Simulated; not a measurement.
Debugging a single point of Yb₃TlC (distorted cell) (unnamed code's Python interface).

The script, `yb3tlc_scf.py`:
```python
"""Self-consistent field of Yb3TlC at the given structure with displaced atoms."""

import dft as az
import numpy as np

vectors = np.array([
    [5.9178, -0.07089, 0.0179],
    [-0.07089, 5.99469, 0.00527],
    [0.0179, 0.00527, 5.92383],
])
structure = (
    az.Lattice.of(vectors)
    .atom("Yb", (0.00178, 0.49731, 0.50261))
    .atom("Yb", (0.4967, 0.5012, 0.00603))
    .atom("Yb", (0.4987, 0.99948, 0.50254))
    .atom("Tl", (0.49967, 0.50279, 0.49894))
    .atom("C", (0.99331, 0.00171, 0.99717))
)

# settings of the run
job = (
    structure.calculation()
    .functional(az.Functional.PBE)
    .pseudopotentials("paw")
    .basis(470)
    .kpoints(3)
    .occupations("gaussian", width=2.0)
    .scf(max_iterations=60)
    .stress()
    .density_of_states(energy_step=0.1, projected=True)
    .xc_energy_on_converged_density(["revpbe", "pbe", "rpbe"])
)
history = []
outcome = job.session().plan().execute(on_event=lambda event: history.append(event["data"]["dr2_ev"]) if event["event"] == "scf_iter" else None)
r = outcome.report
print("density residual by iteration (eV):", " ".join(f"{value:.1e}" for value in history[:40]))

energy = r["free_energy_ev"]
print("Yb3TlC: {:.6f} eV = {:.6f} Ry = {:.6f} Ha".format(energy, energy / 13.605693, energy / 27.211386))
print("Fermi level {:.4f} eV, {} k-points, {} symmetry operations".format(r["fermi_energy_ev"], r["n_kpoints"], r["n_symmetry_ops"]))

# the stress is positive in compression
sigma = r["stress_gpa"]
voigt = [sigma[0][0], sigma[1][1], sigma[2][2], sigma[1][2], sigma[0][2], sigma[0][1]]
print("stress xx yy zz yz xz xy (GPa, compression positive):", " ".join(f"{s:.3f}" for s in voigt))
print("P =", round(10 * float(np.mean(voigt[:3])), 2), "kbar")

dos = outcome.density_of_states()
energy = np.asarray(dos.energies_ev) - dos.fermi_ev
projected = outcome.projected_density_of_states()
# electrons in each projected shell, from the curves below the Fermi level
step = energy[1] - energy[0]
for index, site in enumerate(projected.sites):
    for shell in site.shells:
        curve = sum(np.sum(part.g_bin_mean_per_ev, axis=0) for part in shell.curves)
        print(f"site {index} {site.species:2s} {shell.label:3s} filled {curve[energy <= 0].sum() * step:7.3f}  at E_F {np.interp(0, energy, curve):7.3f} /eV")

print("other functionals on this density (not self-consistent, eV)")
for entry in r.get("xc_energy_on_converged_density", []):
    print(entry["functional"], {k: round(v, 3) for k, v in entry.items() if isinstance(v, float)})

used = r["setup"]
print("cutoffs (eV):", used["ecut_ev"], used["ecutrho_ev"], " FFT grid:", used["fft_dense"])
print("cell volume {:.3f} A^3, {} symmetry operations".format(used["cell_volume_ang3"], used["n_sym_ops"]))

print(job.to_yaml())
```

Running `python yb3tlc_scf.py` prints:
```text
density residual by iteration (eV): 8.4e+01 2.0e+01 1.3e+01 9.3e-01 5.8e-01 7.5e-03 5.3e-02 2.2e-02 3.1e-03 6.7e-03 1.5e-03 7.3e-05 5.0e-06 2.5e-05 5.0e-06 5.0e-07 2.3e-07 8.6e-08
Yb3TlC: -53080.595894 eV = -3901.351875 Ry = -1950.675937 Ha
Fermi level 6.0652 eV, 14 k-points, 1 symmetry operations
stress xx yy zz yz xz xy (GPa, compression positive): -0.102 -0.704 -0.111 0.011 0.023 -0.080
P = -3.06 kbar
site 0 Yb 5S  filled   1.966  at E_F   0.001 /eV
site 0 Yb 6S  filled   0.553  at E_F   0.032 /eV
site 0 Yb 5P  filled   5.982  at E_F   0.012 /eV
site 0 Yb 5D  filled   1.511  at E_F   0.914 /eV
site 0 Yb 4F  filled  13.986  at E_F   0.006 /eV
site 1 Yb 5S  filled   1.966  at E_F   0.001 /eV
site 1 Yb 6S  filled   0.553  at E_F   0.033 /eV
site 1 Yb 5P  filled   5.982  at E_F   0.011 /eV
site 1 Yb 5D  filled   1.509  at E_F   0.917 /eV
site 1 Yb 4F  filled  13.986  at E_F   0.006 /eV
site 2 Yb 5S  filled   1.967  at E_F   0.001 /eV
site 2 Yb 6S  filled   0.557  at E_F   0.042 /eV
site 2 Yb 5P  filled   5.983  at E_F   0.006 /eV
site 2 Yb 5D  filled   1.475  at E_F   0.946 /eV
site 2 Yb 4F  filled  13.986  at E_F   0.006 /eV
site 3 Tl 6S  filled   1.213  at E_F   0.004 /eV
site 3 Tl 6P  filled   3.054  at E_F   0.775 /eV
site 3 Tl 5D  filled   9.882  at E_F   0.014 /eV
site 4 C  2S  filled   1.841  at E_F   0.000 /eV
site 4 C  2P  filled   3.587  at E_F   3.743 /eV
other functionals on this density (not self-consistent, eV)
revpbe {'e_xc_with_core_ev': -34531.29, 'free_energy_ev': -53118.395}
pbe {'e_xc_with_core_ev': -34493.49, 'free_energy_ev': -53080.596}
rpbe {'e_xc_with_core_ev': -34546.518, 'free_energy_ev': -53133.623}
cutoffs (eV): 470.0 1880.0  FFT grid: [45, 45, 45]
cell volume 210.118 A^3, 1 symmetry operations
crystal:
  lattice:
    - [5.9178, -0.07089, 0.0179]
    - [-0.07089, 5.99469, 0.00527]
    - [0.0179, 0.00527, 5.92383]
  atoms:
    - { symbol: Yb, position: [0.00178, 0.49731, 0.50261] }
    - { symbol: Yb, position: [0.4967, 0.5012, 0.00603] }
    - { symbol: Yb, position: [0.4987, 0.99948, 0.50254] }
    - { symbol: Tl, position: [0.49967, 0.50279, 0.49894] }
    - { symbol: C, position: [0.99331, 0.00171, 0.99717] }
basis:
  ecutwfc: 470.0
kpoints:
  mp_grid:
    grid: [3, 3, 3]
hamiltonian:
  xc: pbe
  pseudopotentials:
    kind: paw
scf:
  max_iter: 60
  occupations:
    method: gaussian
    width: 2.0
output:
  dos:
    de: 0.1
    projected: true
  xc_energy_on_converged_density: [revpbe, pbe, rpbe]
  stress: true
```

No error stopped it. What is wrong with the input all the same?

The fault: the smearing width is far too large. The change:

`yb3tlc_scf.py`:
```python
"""Self-consistent field of Yb3TlC at the given structure with displaced atoms."""

import dft as az
import numpy as np

vectors = np.array([
    [5.9178, -0.07089, 0.0179],
    [-0.07089, 5.99469, 0.00527],
    [0.0179, 0.00527, 5.92383],
])
structure = (
    az.Lattice.of(vectors)
    .atom("Yb", (0.00178, 0.49731, 0.50261))
    .atom("Yb", (0.4967, 0.5012, 0.00603))
    .atom("Yb", (0.4987, 0.99948, 0.50254))
    .atom("Tl", (0.49967, 0.50279, 0.49894))
    .atom("C", (0.99331, 0.00171, 0.99717))
)

# settings of the run
job = (
    structure.calculation()
    .functional(az.Functional.PBE)
    .pseudopotentials("paw")
    .basis(470)
    .kpoints(3)
    .occupations("gaussian", width=0.15)
    .scf(max_iterations=60)
    .stress()
    .density_of_states(energy_step=0.1, projected=True)
    .xc_energy_on_converged_density(["revpbe", "pbe", "rpbe"])
)
history = []
outcome = job.session().plan().execute(on_event=lambda event: history.append(event["data"]["dr2_ev"]) if event["event"] == "scf_iter" else None)
r = outcome.report
print("density residual by iteration (eV):", " ".join(f"{value:.1e}" for value in history[:40]))

energy = r["free_energy_ev"]
print("Yb3TlC: {:.6f} eV = {:.6f} Ry = {:.6f} Ha".format(energy, energy / 13.605693, energy / 27.211386))
print("Fermi level {:.4f} eV, {} k-points, {} symmetry operations".format(r["fermi_energy_ev"], r["n_kpoints"], r["n_symmetry_ops"]))

# the stress is positive in compression
sigma = r["stress_gpa"]
voigt = [sigma[0][0], sigma[1][1], sigma[2][2], sigma[1][2], sigma[0][2], sigma[0][1]]
print("stress xx yy zz yz xz xy (GPa, compression positive):", " ".join(f"{s:.3f}" for s in voigt))
print("P =", round(10 * float(np.mean(voigt[:3])), 2), "kbar")

dos = outcome.density_of_states()
energy = np.asarray(dos.energies_ev) - dos.fermi_ev
projected = outcome.projected_density_of_states()
# electrons in each projected shell, from the curves below the Fermi level
step = energy[1] - energy[0]
for index, site in enumerate(projected.sites):
    for shell in site.shells:
        curve = sum(np.sum(part.g_bin_mean_per_ev, axis=0) for part in shell.curves)
        print(f"site {index} {site.species:2s} {shell.label:3s} filled {curve[energy <= 0].sum() * step:7.3f}  at E_F {np.interp(0, energy, curve):7.3f} /eV")

print("other functionals on this density (not self-consistent, eV)")
for entry in r.get("xc_energy_on_converged_density", []):
    print(entry["functional"], {k: round(v, 3) for k, v in entry.items() if isinstance(v, float)})

used = r["setup"]
print("cutoffs (eV):", used["ecut_ev"], used["ecutrho_ev"], " FFT grid:", used["fft_dense"])
print("cell volume {:.3f} A^3, {} symmetry operations".format(used["cell_volume_ang3"], used["n_sym_ops"]))

print(job.to_yaml())
```

After the fix:

Running `python yb3tlc_scf.py` prints:
```text
density residual by iteration (eV): 4.9e-02 2.4e-02 4.0e-01 2.4e-03 2.2e-02 1.7e-03 1.6e-04 3.6e-05 8.3e-06 5.7e-06 6.4e-07 8.1e-07 2.6e-07 2.0e-07 1.5e-07 9.7e-09
Yb3TlC: -53072.816920 eV = -3900.780131 Ry = -1950.390065 Ha
Fermi level 5.9135 eV, 14 k-points, 1 symmetry operations
stress xx yy zz yz xz xy (GPa, compression positive): -1.295 -1.856 -1.301 0.009 0.016 -0.051
P = -14.84 kbar
site 0 Yb 5S  filled   1.967  at E_F   0.002 /eV
site 0 Yb 6S  filled   0.536  at E_F   0.029 /eV
site 0 Yb 5P  filled   5.977  at E_F   0.011 /eV
site 0 Yb 5D  filled   1.170  at E_F   0.766 /eV
site 0 Yb 4F  filled  13.863  at E_F   0.401 /eV
site 1 Yb 5S  filled   1.967  at E_F   0.002 /eV
site 1 Yb 6S  filled   0.535  at E_F   0.029 /eV
site 1 Yb 5P  filled   5.977  at E_F   0.010 /eV
site 1 Yb 5D  filled   1.168  at E_F   0.768 /eV
site 1 Yb 4F  filled  13.862  at E_F   0.408 /eV
site 2 Yb 5S  filled   1.968  at E_F   0.002 /eV
site 2 Yb 6S  filled   0.536  at E_F   0.033 /eV
site 2 Yb 5P  filled   5.979  at E_F   0.010 /eV
site 2 Yb 5D  filled   1.135  at E_F   0.759 /eV
site 2 Yb 4F  filled  13.864  at E_F   0.428 /eV
site 3 Tl 6S  filled   1.214  at E_F   0.022 /eV
site 3 Tl 6P  filled   2.742  at E_F   0.637 /eV
site 3 Tl 5D  filled   9.879  at E_F   0.013 /eV
site 4 C  2S  filled   1.840  at E_F   0.001 /eV
site 4 C  2P  filled   2.396  at E_F   4.265 /eV
other functionals on this density (not self-consistent, eV)
revpbe {'e_xc_with_core_ev': -34543.073, 'free_energy_ev': -53110.678}
pbe {'e_xc_with_core_ev': -34505.214, 'free_energy_ev': -53072.817}
rpbe {'e_xc_with_core_ev': -34558.316, 'free_energy_ev': -53125.921}
cutoffs (eV): 470.0 1880.0  FFT grid: [45, 45, 45]
cell volume 210.118 A^3, 1 symmetry operations
crystal:
  lattice:
    - [5.9178, -0.07089, 0.0179]
    - [-0.07089, 5.99469, 0.00527]
    - [0.0179, 0.00527, 5.92383]
  atoms:
    - { symbol: Yb, position: [0.00178, 0.49731, 0.50261] }
    - { symbol: Yb, position: [0.4967, 0.5012, 0.00603] }
    - { symbol: Yb, position: [0.4987, 0.99948, 0.50254] }
    - { symbol: Tl, position: [0.49967, 0.50279, 0.49894] }
    - { symbol: C, position: [0.99331, 0.00171, 0.99717] }
basis:
  ecutwfc: 470.0
kpoints:
  mp_grid:
    grid: [3, 3, 3]
hamiltonian:
  xc: pbe
  pseudopotentials:
    kind: paw
scf:
  max_iter: 60
  occupations:
    method: gaussian
    width: 0.15
output:
  dos:
    de: 0.1
    projected: true
  xc_energy_on_converged_density: [revpbe, pbe, rpbe]
  stress: true
```

Total energies depend on the potentials; only differences at equal settings carry meaning. A total without «per atom» is that of the cell as typed. Semilocal functionals put the nearly full 4f shell of Yb too close to the Fermi level. For a metal this k-point mesh is coarse: on a finer one energies can move by several to tens of meV an atom and pressures by half a GPa or more, differences at one mesh by less. An absolute Fermi energy rests on an arbitrary zero of the periodic potential and has no direct meaning. Projections exist only for the shells that the potentials hold, some of them semicore, and samples at single energies can miss narrow peaks. The free energy holds a sizeable smearing term, which stands for no physical temperature. Spin-orbit coupling, which matters for elements this heavy, is left out. The cell is a database structure, distorted on purpose. The computed bands are complete only to about 2.8 eV above the Fermi level; beyond that the density of states is undercounted. It ran for 40 s on 1 thread of Arm Neoverse V1, with other jobs on the host, peak memory 0.56 GiB.

(Lines on the test bed's own set-up are left out of the output.)
